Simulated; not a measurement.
# PC2: from a guess to a relaxed structure, part 2 of 4

The task: take a trial cell of PC2 to zero force and stress.

DFT PBE, scalar-relativistic, plane waves, PAW. Earlier steps stand in the parts before.

**4. A loose first relaxation**

The input, input.yaml:

```yaml
crystal:
  lattice:
    - [3.40161754, 0.0, 0.0]
    - [0.0, 3.40161754, 0.0]
    - [0.0, 0.0, 7.00036037]
  atoms:
    - { symbol: P, position: [0.0, 0.5, 0.72471064] }
    - { symbol: P, position: [0.5, 0.0, 0.27528936] }
    - { symbol: C, position: [0.0, 0.5, 0.36563769] }
    - { symbol: C, position: [0.5, 0.0, 0.63436231] }
    - { symbol: C, position: [0.0, 0.0, 0.0] }
    - { symbol: C, position: [0.5, 0.5, 0.0] }
basis:
  ecutwfc: 420
kpoints:
  mp_grid: { grid: [6, 6, 4] }
hamiltonian:
  xc: pbe
scf:
  occupations: { method: gaussian, width: 0.1 }
  lower_state_search: "off"
output:
  forces: true
  stress: true
  eigenvalues: true
relax:
  adjacent_minimum: "off"
  f_tol: 0.04
  max_steps: 70
  cell: { stress_tol: 0.4 }
```

The run is started by

```
> dft run input.yaml --threads 1 --pin off --max-ram 2560MiB --backend cpu --events-out ev --progress --plain --runs-dir out
```

Log:

```text
Warning: RAYON_NUM_THREADS=1 ignored (pool sized by the plan → 1); use --threads N
Engine: dft, aarch64-unknown-linux-gnu
Pseudopotentials: kind: paw
Pseudopotential: P, paw, valence charge 5, recommended cutoff 420 eV (normal), P.paw
Pseudopotential: C, paw, valence charge 4, recommended cutoff 420 eV (normal), C.paw
Functional definition: PBE
  parameter kappa = 0.804
  parameter beta = 0.06672455060314922
  exchange = pbe_x(kappa = kappa, mu = beta*pi^2/3)
  correlation = pbe_c(beta = beta)
Crystal: 6 atoms, lattice volume = 81.001 Å³
Basis set: ecut = 420 eV, 1595 PW (Γ), exchange–correlation on 48×48×96 points (8 copies of the dense FFT grid, shifted against one another)
Bands: 19, of which v1, the nominal top of the filled ones, is band 13 counted from 1 (12 counted from 0)
Symmetry: 16 space group operations
Space group: P4/nmm (ITA 129), of the structure as read, at distance tolerance 4.3e-5 Å
k-points: 30 of 144
Non-local potential: P, projectors of the file, l = 0: 2, l = 1: 2, l = 2: 2
Non-local potential: C, projectors of the file, l = 0: 2, l = 1: 2, l = 2: 1
PAW form: soft (Blöchl's): semilocal exchange-correlation on the pseudo side does not see the compensation charge
PAW one-centre angular grid: P, 110 points (default); XC on 64 Gauss nodes
PAW one-centre angular grid: C, 110 points (default); XC on 64 Gauss nodes
Initial density: superposition of atomic densities (neutral atoms: chi_scale 0, normalization atom), corrected by the library's trained network
Initial wavefunctions: pseudopotential atomic-orbital guess
Functional: x = pbe(κ = 0.804, μ = 0.2195149727645171), c = pbe(β = 0.06672455060314922)
SCF iter   1: F=—  HF=-2495.168796 eV  |F-HF|=—  |Δ(HF+E_count)|=         —  Δρ=7.96e-3  dr2=8.55e-2  ethr=1.77e-3  ⟨swp⟩=6.8  Hψ=3169  notcnv=0
preconditioner: auto → Kerker (q_TF=auto, 2.258 Å⁻¹)  [metal: Δε(μ)=0.021 eV  Ē_g=7.334 eV  σ=0.100 eV  W_gap=0.12  n_scr=16 (ndim 8)  ℏωp=21.0 eV  f_vac=0.000  D(μ)=5.29/eV (n_scr^D=54)]
SCF iter   2: F=—  HF=-2495.154350 eV  |F-HF|=—  |Δ(HF+E_count)|=   1.44e-2  Δρ=3.28e-3  dr2=1.39e-2  ethr=3.29e-4  ⟨swp⟩=1.3  Hψ=826  notcnv=0
SCF iter   3: F=—  HF=-2495.152043 eV  |F-HF|=—  |Δ(HF+E_count)|=   2.31e-3  Δρ=5.16e-4  dr2=1.91e-4  ethr=5.35e-5  ⟨swp⟩=2.2  Hψ=792  notcnv=0
SCF iter   4: F=—  HF=-2495.152049 eV  |F-HF|=—  |Δ(HF+E_count)|=   5.95e-6  Δρ=6.59e-5  dr2=4.15e-6  ethr=7.34e-7  ⟨swp⟩=2.2  Hψ=949  notcnv=0
SCF iter   5: F=—  HF=-2495.152097 eV  |F-HF|=—  |Δ(HF+E_count)|=   4.84e-5  Δρ=1.58e-5  dr2=2.12e-7  ethr=1.60e-8  ⟨swp⟩=2.6  Hψ=913  notcnv=0
SCF iter   6: F=-2495.152097 eV  HF=-2495.152097 eV  |F-HF|=3.64e-12  |Δ(HF+E_count)|=   7.42e-8  Δρ=3.99e-6  dr2=1.64e-8  ethr=3.85e-10  ⟨swp⟩=8.4  Hψ=3035  notcnv=0
SCF 1 converged in 6 iterations: F = -2495.152097 eV  dr2 = 1.64e-8
relax step   1: F+E_penalty+E_count = -2495.15209746 eV  Δ(F+E_penalty+E_count) = +0.000e0 eV  max|allowed force component| = 7.225e-1 eV/Å  Δτ_max = 0.0000 Å  P = -28.227 GPa  Ω = 81.001 Å³  (6 SCF iters, dr2 threshold 1.00e-7 eV, accepted)
Crystal: 6 atoms, lattice volume = 70.354 Å³
Basis set: ecut = 420 eV, 1399 PW (Γ), exchange–correlation on 48×48×96 points (8 copies of the dense FFT grid, shifted against one another)
Initial density: handed on by an earlier stage of this run
Initial wavefunctions: those handed on with the density
iter 1 solved again at ethr=1.90e-3 eV; its pass at ethr=3.10e-3 eV (dr2=4.94e-1 eV) is discarded
SCF iter   1: F=—  HF=-2497.248455 eV  |F-HF|=—  |Δ(HF+E_count)|=         —  Δρ=1.75e-2  dr2=4.95e-1  ethr=1.90e-3  ⟨swp⟩=1.0  Hψ=4160  notcnv=0
preconditioner: auto → Kerker (q_TF=auto, 2.311 Å⁻¹)  [metal: Δε(μ)=0.046 eV  Ē_g=8.054 eV  σ=0.100 eV  W_gap=0.25  n_scr=16 (ndim 8)  ℏωp=22.6 eV  f_vac=0.000  D(μ)=2.69/eV (n_scr^D=16)]
SCF iter   2: F=—  HF=-2497.199816 eV  |F-HF|=—  |Δ(HF+E_count)|=   4.86e-2  Δρ=7.42e-3  dr2=9.74e-2  ethr=1.90e-3  ⟨swp⟩=1.2  Hψ=582  notcnv=0
SCF iter   3: F=—  HF=-2497.189792 eV  |F-HF|=—  |Δ(HF+E_count)|=   1.00e-2  Δρ=1.08e-3  dr2=1.02e-3  ethr=3.75e-4  ⟨swp⟩=2.1  Hψ=712  notcnv=0
SCF iter   4: F=—  HF=-2497.189958 eV  |F-HF|=—  |Δ(HF+E_count)|=   1.66e-4  Δρ=1.61e-4  dr2=2.08e-5  ethr=3.94e-6  ⟨swp⟩=2.4  Hψ=917  notcnv=0
SCF iter   5: F=—  HF=-2497.189962 eV  |F-HF|=—  |Δ(HF+E_count)|=   3.90e-6  Δρ=3.70e-5  dr2=1.32e-6  ethr=8.01e-8  ⟨swp⟩=2.6  Hψ=952  notcnv=0
SCF iter   6: F=-2497.189962 eV  HF=-2497.189962 eV  |F-HF|=1.93e-8  |Δ(HF+E_count)|=   4.46e-7  Δρ=8.71e-6  dr2=4.08e-8  ethr=2.31e-9  ⟨swp⟩=6.7  Hψ=2806  notcnv=0
SCF 2 converged in 6 iterations: F = -2497.189962 eV  dr2 = 4.08e-8
relax step   2: F+E_penalty+E_count = -2497.18996234 eV  Δ(F+E_penalty+E_count) = -2.038e0 eV  max|allowed force component| = 1.412e0 eV/Å  Δτ_max = 0.0403 Å  P = -28.466 GPa  Ω = 70.354 Å³  energy of the carried Pulay correction = +1.515e-2 eV  (6 SCF iters, dr2 threshold 6.00e-7 eV, accepted)
Crystal: 6 atoms, lattice volume = 61.388 Å³
Basis set: ecut = 420 eV, 1205 PW (Γ), exchange–correlation on 48×48×96 points (8 copies of the dense FFT grid, shifted against one another)
SCF iter   1: F=—  HF=-2499.217436 eV  |F-HF|=—  |Δ(HF+E_count)|=         —  Δρ=2.63e-2  dr2=1.10e0  ethr=3.10e-3  ⟨swp⟩=7.7  Hψ=3223  notcnv=0
preconditioner: auto → Kerker (q_TF=auto, 2.364 Å⁻¹)  [metal: Δε(μ)=0.046 eV  Ē_g=8.969 eV  σ=0.100 eV  W_gap=0.25  n_scr=16 (ndim 8)  ℏωp=24.2 eV  f_vac=0.000  D(μ)=3.82/eV (n_scr^D=38)]
SCF iter   2: F=—  HF=-2499.130487 eV  |F-HF|=—  |Δ(HF+E_count)|=   8.69e-2  Δρ=1.20e-2  dr2=2.54e-1  ethr=3.10e-3  ⟨swp⟩=1.0  Hψ=810  notcnv=0  defer=1
SCF iter   3: F=—  HF=-2499.106519 eV  |F-HF|=—  |Δ(HF+E_count)|=   2.40e-2  Δρ=1.54e-3  dr2=1.78e-3  ethr=9.75e-4  ⟨swp⟩=2.2  Hψ=680  notcnv=0  defer=9
SCF iter   4: F=—  HF=-2499.106407 eV  |F-HF|=—  |Δ(HF+E_count)|=   1.12e-4  Δρ=2.26e-4  dr2=3.84e-5  ethr=6.83e-6  ⟨swp⟩=2.6  Hψ=895  notcnv=0  defer=9
SCF iter   5: F=—  HF=-2499.106405 eV  |F-HF|=—  |Δ(HF+E_count)|=   2.52e-6  Δρ=7.66e-5  dr2=3.65e-6  ethr=1.48e-7  ⟨swp⟩=2.2  Hψ=936  notcnv=0  defer=27
SCF iter   6: F=-2499.106406 eV  HF=-2499.106406 eV  |F-HF|=2.59e-8  |Δ(HF+E_count)|=   1.11e-6  Δρ=1.21e-5  dr2=6.54e-8  ethr=2.31e-9  ⟨swp⟩=8.2  Hψ=2867  notcnv=0
SCF 3 converged in 6 iterations: F = -2499.106406 eV  dr2 = 6.54e-8
relax step   3: F+E_penalty+E_count = -2499.10640584 eV  Δ(F+E_penalty+E_count) = -1.916e0 eV  max|allowed force component| = 2.120e0 eV/Å  Δτ_max = 0.0723 Å  P = -25.837 GPa  Ω = 61.388 Å³  energy of the carried Pulay correction = +2.967e-2 eV  (6 SCF iters, dr2 threshold 6.00e-7 eV, accepted)
[... from here on, the SCF cycles and remarks between the steps are left out ...]
relax step   4: F+E_penalty+E_count = -2500.85062771 eV  Δ(F+E_penalty+E_count) = -1.744e0 eV  max|allowed force component| = 2.183e0 eV/Å  Δτ_max = 0.1074 Å  P = -16.856 GPa  Ω = 54.038 Å³  energy of the carried Pulay correction = +4.301e-2 eV  (6 SCF iters, dr2 threshold 6.00e-7 eV, accepted)
relax step   5: F+E_penalty+E_count = -2502.40165183 eV  Δ(F+E_penalty+E_count) = -1.551e0 eV  max|allowed force component| = 1.708e0 eV/Å  Δτ_max = 0.1281 Å  P = -3.408 GPa  Ω = 49.739 Å³  energy of the carried Pulay correction = +5.150e-2 eV  (7 SCF iters, dr2 threshold 6.00e-7 eV, accepted)
relax step   6: F+E_penalty+E_count = -2502.73643526 eV  Δ(F+E_penalty+E_count) = -3.348e-1 eV  max|allowed force component| = 2.204e-1 eV/Å  Δτ_max = 0.1355 Å  P = +18.768 GPa  Ω = 47.553 Å³  energy of the carried Pulay correction = +5.604e-2 eV  (6 SCF iters, dr2 threshold 6.00e-7 eV, accepted)
relax step   7: F+E_penalty+E_count = -2502.98509047 eV  Δ(F+E_penalty+E_count) = -2.487e-1 eV  max|allowed force component| = 3.482e-1 eV/Å  Δτ_max = 0.0065 Å  P = +3.831 GPa  Ω = 51.202 Å³  energy of the carried Pulay correction = +4.855e-2 eV  (6 SCF iters, dr2 threshold 6.00e-7 eV, accepted)
relax step   8: F+E_penalty+E_count = -2503.07904231 eV  Δ(F+E_penalty+E_count) = -9.395e-2 eV  max|allowed force component| = 1.305e-1 eV/Å  Δτ_max = 0.0314 Å  P = -0.703 GPa  Ω = 53.391 Å³  energy of the carried Pulay correction = +4.425e-2 eV  (6 SCF iters, dr2 threshold 6.00e-7 eV, accepted)
relax step   9: F+E_penalty+E_count = -2503.14515945 eV  Δ(F+E_penalty+E_count) = -6.612e-2 eV  max|allowed force component| = 2.684e-1 eV/Å  Δτ_max = 0.0460 Å  P = -1.284 GPa  Ω = 54.880 Å³  energy of the carried Pulay correction = +4.141e-2 eV  (6 SCF iters, dr2 threshold 6.00e-7 eV, accepted)
relax step  10: F+E_penalty+E_count = -2503.17267975 eV  Δ(F+E_penalty+E_count) = -2.752e-2 eV  max|allowed force component| = 1.710e-2 eV/Å  Δτ_max = 0.0248 Å  P = +0.734 GPa  Ω = 55.684 Å³  energy of the carried Pulay correction = +3.990e-2 eV  (6 SCF iters, dr2 threshold 6.00e-7 eV, accepted)
relax step  11: F+E_penalty+E_count = -2503.17322028 eV  Δ(F+E_penalty+E_count) = -5.405e-4 eV  max|allowed force component| = 1.070e-2 eV/Å  Δτ_max = 0.0017 Å  P = -0.250 GPa  Ω = 55.666 Å³  energy of the carried Pulay correction = +3.993e-2 eV  (6 SCF iters, dr2 threshold 6.00e-7 eV, accepted)
relax step  12: F+E_penalty+E_count = -2503.17332924 eV  Δ(F+E_penalty+E_count) = -1.090e-4 eV  max|allowed force component| = 7.325e-3 eV/Å  Δτ_max = 0.0010 Å  P = +0.031 GPa  Ω = 55.703 Å³  energy of the carried Pulay correction = +3.986e-2 eV  (6 SCF iters, dr2 threshold 5.13e-7 eV, accepted)
relax step  13: F+E_penalty+E_count = -2503.20518926 eV  Δ(F+E_penalty+E_count) = -3.186e-2 eV  max|allowed force component| = 1.135e-2 eV/Å  Δτ_max = 0.0000 Å  P = +0.559 GPa  Ω = 55.703 Å³  stress off target by 2.00e0 GPa  SCF on the basis re-selected at this cell (its energy is not comparable with the rows above)  (6 SCF iters)
relax step  14: F+E_penalty+E_count = -2503.21207719 eV  Δ(F+E_penalty+E_count) = -6.888e-3 eV  max|allowed force component| = 3.959e-3 eV/Å  Δτ_max = 0.0095 Å  P = +0.692 GPa  Ω = 56.618 Å³  energy of the carried Pulay correction = -2.127e-3 eV  (6 SCF iters, dr2 threshold 6.00e-7 eV, accepted)
relax step  15: F+E_penalty+E_count = -2503.21200838 eV  Δ(F+E_penalty+E_count) = +6.881e-5 eV  max|allowed force component| = 1.286e-2 eV/Å  Δτ_max = 0.0114 Å  P = -0.386 GPa  Ω = 57.526 Å³  energy of the carried Pulay correction = -4.221e-3 eV  (6 SCF iters, dr2 threshold 6.00e-7 eV, accepted)
relax step  16: F+E_penalty+E_count = -2503.21231602 eV  Δ(F+E_penalty+E_count) = -3.076e-4 eV  max|allowed force component| = 6.668e-3 eV/Å  Δτ_max = 0.0022 Å  P = +0.026 GPa  Ω = 57.558 Å³  energy of the carried Pulay correction = -4.286e-3 eV  (6 SCF iters, dr2 threshold 6.00e-7 eV, accepted)
iter 1 solved again at ethr=1.17e-6 eV; its pass at ethr=3.10e-3 eV (dr2=3.04e-4 eV) is discarded
SCF iter   1: F=—  HF=-2503.217875 eV  |F-HF|=—  |Δ(HF+E_count)|=         —  Δρ=2.05e-4  dr2=6.85e-6  ethr=1.17e-6  ⟨swp⟩=3.1  Hψ=4987  notcnv=0
preconditioner: auto → none  [metal: Δε(μ)=0.042 eV  Ē_g=11.066 eV  σ=0.100 eV  W_gap=0.23  n_scr=6 (ndim 8)  ℏωp=25.0 eV  f_vac=0.000  D(μ)=2.87/eV (n_scr^D=28)]
SCF iter   2: F=—  HF=-2503.217960 eV  |F-HF|=—  |Δ(HF+E_count)|=   8.50e-5  Δρ=1.00e-4  dr2=9.45e-7  ethr=2.64e-8  ⟨swp⟩=2.3  Hψ=945  notcnv=0
SCF iter   3: F=—  HF=-2503.217964 eV  |F-HF|=—  |Δ(HF+E_count)|=   3.75e-6  Δρ=1.76e-5  dr2=5.98e-8  ethr=3.63e-9  ⟨swp⟩=2.1  Hψ=901  notcnv=0
SCF iter   4: F=—  HF=-2503.217964 eV  |F-HF|=—  |Δ(HF+E_count)|=   1.44e-7  Δρ=4.83e-6  dr2=3.71e-8  ethr=2.30e-10  ⟨swp⟩=2.2  Hψ=952  notcnv=0
iter 5 did not close the SCF: its close was put off for the readings that it lacked (scf_convergence_deferred on its scf_iter line)
SCF iter   5: F=-2503.217964 eV  HF=-2503.217964 eV  |F-HF|=3.83e-10  |Δ(HF+E_count)|=   3.62e-9  Δρ=1.52e-6  dr2=6.35e-10  ethr=1.43e-10  ⟨swp⟩=2.0  Hψ=806  notcnv=0
SCF iter   6: F=-2503.217964 eV  HF=-2503.217964 eV  |F-HF|=4.77e-11  |Δ(HF+E_count)|=  6.66e-10  Δρ=3.07e-7  dr2=9.25e-11  ethr=2.44e-12  ⟨swp⟩=4.1  Hψ=2512  notcnv=0
SCF 17 converged in 6 iterations: F = -2503.217964 eV  dr2 = 9.25e-11
relax step  17: F+E_penalty+E_count = -2503.21796378 eV  Δ(F+E_penalty+E_count) = -5.648e-3 eV  max|allowed force component| = 8.280e-3 eV/Å  Δτ_max = 0.0000 Å  P = +0.161 GPa  Ω = 57.558 Å³  stress off target by 3.94e-1 GPa  SCF on the basis re-selected at this cell (its energy is not comparable with the rows above)  (6 SCF iters)
basis re-selected at this cell: Δ(F+E_penalty+E_count) = -5.648e-3 eV, ΔP = +0.136 GPa vs the last step (what re-selecting the basis moved, of the pressure what is left beyond the Pulay correction that the steps carried, after the strain that the cell walked since its last selection, with what the two solves' SCF thresholds leave and, on support functions, any second-order correction that the steps lacked; it is no measure of the basis error at this ecutwfc). This SCF's stress stands 3.94e-1 GPa from its target on what of the cell is left free (relax.cell.stress_tol is 4.00e-1 GPa) and its largest allowed force component is 8.28e-3 eV/Å (relax.f_tol is 4.00e-2 eV/Å): within both
SCF converged after 6 iterations
Free energy (F): -2503.217964 eV
Harris-Foulkes:  -2503.217964 eV  (|F-HF|=4.77e-11)
Internal energy: -2503.203624 eV  (E = F + TS)
E sigma→0 (E₀):  -2503.210794 eV
Entropy (-TS):   -0.014340 eV (-2.390 meV/atom)
Fermi energy:    10.074768 eV
--- Per-component energies (eV) ---
  E_band       = 68.118882
  E_kinetic    = 496.023752
  E_local      = -512.937164  (includes V_loc(G=0)·N_el)
  E_nonlocal   = 172.801935
  E_hartree    = 155.107982
  E_xc         = -315.653044
  E_vxc        = -360.670949  (∫ρ·V_xc dr)
  E_paw        = -1531.955066  (= ΣΔE_a)
  E_vpaw       = -37.314596  (= ΣTr[D̂ρ^β])
  E_aug_tail   = 0.000031  (compensation charges beyond the density's cutoff)
  E_ewald      = -966.592051
  E_smearing   = -0.014340  (= −TS)
  E_closure    = 0.000000  (closes the sum)
  Σ components = -2503.217964   (vs F -2503.217964, Δ=0.00e0)
--- Forces (eV/Å), atoms counted from 1 ---
  atom   1  P      0.00000000     0.00000000     0.00694351
  atom   2  P      0.00000000     0.00000000    -0.00694351
  atom   3  C      0.00000000     0.00000000    -0.00828035
  atom   4  C      0.00000000     0.00000000     0.00828035
  atom   5  C      0.00000000     0.00000000    -0.00000000
  atom   6  C      0.00000000     0.00000000     0.00000000
  max |Σ_I F_I| component: 4.16e-17 eV/Å
--- Stress (GPa, compression-positive) ---
        0.044666       0.000000       0.000000
        0.000000       0.044666       0.000000
        0.000000       0.000000       0.394011
  P = ⅓ Tr σ = 0.1611 GPa (1.611 kbar)
--- Band table (eV; the first three rows and the last of 30) ---
  k-point 0: bands = ["-9.6324", "-8.0782", "-5.7811", "1.1454", "3.7756", "6.1085", "6.1085", "6.9039", "6.9039", "7.4500", "7.9508", "7.9508", "11.9081", "12.1586", "12.4260", "14.2059", "15.0976", "15.3810", "16.1127"]
  k-point 1: bands = ["-9.6286", "-8.0932", "-5.7558", "0.9496", "4.3388", "6.1101", "6.1101", "6.8310", "6.8996", "6.8996", "7.9535", "7.9535", "11.9082", "12.1613", "12.8070", "14.1617", "15.1160", "15.1939", "16.0538"]
  k-point 2: bands = ["-9.6248", "-8.1081", "-5.7306", "0.7867", "5.5000", "5.6141", "6.1118", "6.1118", "6.8956", "6.8956", "7.9568", "7.9568", "11.9086", "12.1640", "13.1898", "14.1228", "14.8620", "15.2976", "15.9830"]
  k-point 29: bands = ["-0.6010", "-0.6010", "-0.2394", "-0.2394", "0.4032", "0.4032", "2.5637", "2.5637", "2.9618", "2.9618", "3.1003", "3.1003", "8.8719", "8.8719", "11.0037", "11.0037", "13.2657", "13.2657", "15.0429"]
--- Relaxed structure (15 steps of the walk, 15 accepted, 2 SCFs on fresh bases) ---
  F+E_penalty+E_count = -2503.21796378 eV   max|allowed force component| = 8.280e-3 eV/Å   (the final SCF, on the basis selected at the relaxed cell)
  cell:  # Å, volume = 57.5576 Å³
    - [2.5935468627235183, 4.826278441667602e-33, 0.0]
    - [4.826278441667602e-33, 2.593546862723518, 0.0]
    - [0.0, 0.0, 8.556868007711518]
  atoms:
    - { symbol: P, position: [-2.2280460853284742e-34, 0.5, 0.6518697244127838] }
    - { symbol: P, position: [0.5, 3.593919982124684e-35, 0.348130275587216] }
    - { symbol: C, position: [-1.482722372112463e-34, 0.5, 0.36551066750202815] }
    - { symbol: C, position: [0.5, 1.614499438123693e-35, 0.6344893324979719] }
    - { symbol: C, position: [4.353803678858014e-34, -5.04807529796897e-35, -6.60813018869125e-19] }
    - { symbol: C, position: [0.5, 0.5, -6.60813018869125e-19] }
```

Run time: 49 s. Hardware: 1 thread of Arm Neoverse V2, shared host; peak memory 0.34 GiB.

Step by step:

```
step  energy from step 1 (eV/cell)  largest force component (eV/Å)  pressure (GPa)  volume (Å³)
   1                        0.0000                          0.7225          -28.23        81.00
   2                       -2.0379                          1.4117          -28.47        70.35
   3                       -3.9543                          2.1203          -25.84        61.39
   4                       -5.6985                          2.1826          -16.86        54.04
   5                       -7.2496                          1.7084           -3.41        49.74
   6                       -7.5843                          0.2204           18.77        47.55
   7                       -7.8330                          0.3482            3.83        51.20
   8                       -7.9269                          0.1305           -0.70        53.39
   9                       -7.9931                          0.2684           -1.28        54.88
  10                       -8.0206                          0.0171            0.73        55.68
  11                       -8.0211                          0.0107           -0.25        55.67
  12                       -8.0212                          0.0073            0.03        55.70
  13                       -8.0531                          0.0114            0.56        55.70
  14                       -8.0600                          0.0040            0.69        56.62
  15                       -8.0599                          0.0129           -0.39        57.53
  16                       -8.0602                          0.0067            0.03        57.56
  17                       -8.0659                          0.0083            0.16        57.56
```

Step 1 is the start. Steps 13, 17 each repeat the geometry before them on a plane-wave basis chosen anew, so the energy can jump there without any move.

|  | before | after | change |
| --- | --- | --- | --- |
| a (Å) | 3.402 | 2.594 | -23.8 % |
| b (Å) | 3.402 | 2.594 | -23.8 % |
| c (Å) | 7.000 | 8.557 | +22.2 % |
| volume (Å³/atom) | 13.50 | 9.59 | -28.9 % |
| shortest distance (Å) | 2.405 | 1.834 | -23.8 % |
| space group (0.01 Å) | P4/nmm | P4/nmm | same |

The run keeps the 16 symmetry operations of the start, so it could not have lowered the symmetry.

**5. Spin check on a coarse mesh**

The input, input.yaml:

```yaml
crystal:
  lattice:
    - [2.5935468627, 0.0, 0.0]
    - [0.0, 2.5935468627, 0.0]
    - [0.0, 0.0, 8.5568680077]
  atoms:
    - { symbol: P, position: [0.0, 0.5, 0.6518697244] }
    - { symbol: P, position: [0.5, 0.0, 0.3481302756] }
    - { symbol: C, position: [0.0, 0.5, 0.3655106675], spin: 1.0 }
    - { symbol: C, position: [0.5, 0.0, 0.6344893325], spin: 1.0 }
    - { symbol: C, position: [0.0, 0.0, 0.0], spin: 1.0 }
    - { symbol: C, position: [0.5, 0.5, 0.0], spin: 1.0 }
basis:
  ecutwfc: 420
kpoints:
  mp_grid: { grid: [6, 6, 2] }
hamiltonian:
  xc: pbe
scf:
  occupations: { method: gaussian, width: 0.1 }
  lower_state_search: "off"
output:
  forces: true
  stress: true
  eigenvalues: true
  populations: true
magnetization:
  spin_polarized: true
```

The run is started by

```
> dft run input.yaml --threads 1 --pin off --max-ram 2560MiB --backend cpu --events-out ev --progress --plain --runs-dir out
```

Log, cut to the lines that bear on the results:

```text
[...]
SCF converged after 24 iterations
Magnetization: 0.0000 μB (13.0000 up, 13.0000 down)
Absolute magnetization: 0.0000 μB (∫|ρ↑−ρ↓|, with the PAW one-centre terms)
Spin contamination: 0.0000 ħ² per cell (⟨S²⟩ above its minimum at these occupations)
[...]
--- Löwdin populations: 6 sites ---
  site symbol       q [e]    m [muB]
     0      P      3.8419     0.0000
     1      P      3.8419     0.0000
     2      C      4.9170    -0.0000
     3      C      4.9170    -0.0000
     4      C      4.0469     0.0000
     5      C      4.0469     0.0000
  spilling = 0.014931 (of n_electrons = 26.000000)
```

Run time: 8.1 s. Hardware: 1 thread of Arm Neoverse V2, shared host; peak memory 0.31 GiB.

Per atom:

```csv
atom,Löwdin electrons
P1,3.84
P2,3.84
C3,4.92
C4,4.92
C5,4.05
C6,4.05
```

The Löwdin counts miss 0.39 of the 26 electrons, which the atomic orbitals do not span, so they are no charges.

The same cell is solved with trial moments on C. The largest site moment that stays is 0.00 μB and the cell's total 0.00 μB. The workflow keeps spin only above 0.25 μB on a site, so the next run goes without spin.

(Continued in part 3 of 4.)
